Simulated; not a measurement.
## TiOF: convergence with ecutrho ratio

Crystal: TiOF.

```
Ti F O
1.0
     2.86246    0.00000    0.00000
     0.00000    2.86246    0.00000
     0.00000    0.00000    3.93521
Ti F O
1 1 1
Direct
  0.00000 0.00000 0.00000
  0.00000 0.00000 0.50000
  0.50000 0.50000 0.00000
```

The cell comes from a database or a generator and needn't be the stable form of this composition.

| Quantity | Value |
| --- | --- |
| Program | unnamed code |
| Task | convergence study |
| Functional | PBE0 |
| Potentials or basis | JTH PAW |
| Cutoff | 1500 eV |
| Density cutoff | 6000 eV |
| k mesh | 5 × 5 × 4 |
| Occupations | gaussian, width 0.05 eV |
| Spin | no spin polarisation |

These are the settings of the first run; the series varies ecutrho ratio, with any setting tied to it.

Hardware: 2 threads of Arm Neoverse V2, with other jobs on the host.

| ecutrho ratio | energy less the tightest run, at zero smearing (meV/atom) | SCF cycles | CPU time (s) | peak memory (GiB) |
| --- | --- | --- | --- | --- |
| 4 | 0.02 | 34 | 150 | 4.1 |
| 5 | 0.01 | 34 | 160 | 4.3 |
| 6 | 0.00 | 34 | 160 | 4.3 |
| 8 | 0.00 | 34 | 160 | 4.4 |
| 10 | 0.00 | 33 | 160 | 4.5 |
| 12 | 0.00 | 34 | 170 | 4.5 |

Against the tightest run, the energy stays within 1 meV/atom from 4 on. The tightest run that finished is the yardstick and may itself not be fully converged.

Caveat, for the tightest run too: the k mesh is coarse (spacing up to 0.44 Å⁻¹), so the values aren't converged, least of all with exact exchange; an odd number of electrons without spin polarisation forces a metal; a magnetic or distorted state may lie lower.
